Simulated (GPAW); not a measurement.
Wanted: an ASE script for a GPAW 26.7.0 run.

- Task: equation of state
- Functional: LDA
- Potentials or basis: the program's PAW data sets (release 1.2.1) made for this functional
- Cutoff: 800 eV
- Basis: pw
- k mesh: 7 × 7 × 6
- Occupations: fermi-dirac, width 0.05 eV
- Spin: collinear spin, ferromagnetic start
- Starting moments: [3.0, 0.0, 0.0] μB
- Maxiter: 150
- Eos scales: [0.94, 0.96, 0.98, 1.0, 1.02, 1.04, 1.06]

The system is FeB2.

```
CELL_PARAMETERS angstrom
3.04500 0.00000 0.00000
-1.52250 2.63705 0.00000
0.00000 0.00000 3.03500
ATOMIC_POSITIONS crystal
Fe 0.00000 0.00000 0.00000
B 0.66667 0.33333 0.50000
B 0.33333 0.66667 0.50000
```

One way to write it, as run:

run.py

```python
from ase import Atoms
from ase.eos import EquationOfState
from ase.io import Trajectory
from ase.units import GPa
from gpaw import GPAW, PW

atoms = Atoms(['Fe', 'B', 'B'],
              cell=[[3.045, 0.0, 0.0],
                    [-1.5225, 2.6370473545, 0.0],
                    [0.0, 0.0, 3.035]],
              scaled_positions=[[0.0, 0.0, 0.0],
                                [0.6666666667, 0.3333333333, 0.5],
                                [0.3333333333, 0.6666666667, 0.5]],
              pbc=True)
atoms.set_initial_magnetic_moments([3.0, 0.0, 0.0])

traj = Trajectory('eos.traj', 'w')
volumes, energies = [], []
for x in [0.94, 0.96, 0.98, 1.0, 1.02, 1.04, 1.06]:
    a = atoms.copy()
    a.set_cell(atoms.cell * x**(1 / 3), scale_atoms=True)
    calc = GPAW(mode=PW(800),
                xc='LDA',
                kpts={'size': (7, 7, 6), 'gamma': True},
                occupations={'name': 'fermi-dirac', 'width': 0.05},
                nbands=18,
                convergence={'density': 1e-05, 'energy': 1e-05},
                maxiter=150,
                txt=f'eos-{x:.2f}.txt')
    a.calc = calc
    energies.append(a.get_potential_energy(force_consistent=True))
    volumes.append(a.get_volume())
    p = -a.get_stress()[:3].mean() / GPa
    calc.write(f'eos-{x:.2f}.gpw')
    traj.write(a)
    print(f'{x:.2f} {volumes[-1]:10.4f} A^3 {energies[-1]:14.6f} eV {p:9.3f} GPa', flush=True)

v0, e0, B = EquationOfState(volumes, energies, eos='birchmurnaghan').fit()
print(f'V0 = {v0:.4f} A^3, E0 = {e0:.6f} eV, B0 = {B / GPa:.2f} GPa')
```

Potentials or basis: the program's PAW data sets (release 1.2.1) made for this functional, pw.

Run with:

```console
$ OMP_NUM_THREADS=1 python run.py
```

It gave:

```
Equilibrium volume                        : 7.15 Å³/atom (rough: see the caveat)
Bulk modulus at fixed shape and positions : 436 GPa (rough)
```

Caveat: the fit is doubtful: noisy points or a state that changes with volume; the minimum lies near or beyond the end of the volumes run; the cell was scaled at fixed shape and fractional positions, which overstates the stiffness of a crystal with free parameters, most of all of layers and chains.

It took 3.9 min on 1 thread of Arm Neoverse V2 (shared host), peak memory 0.3 GiB.
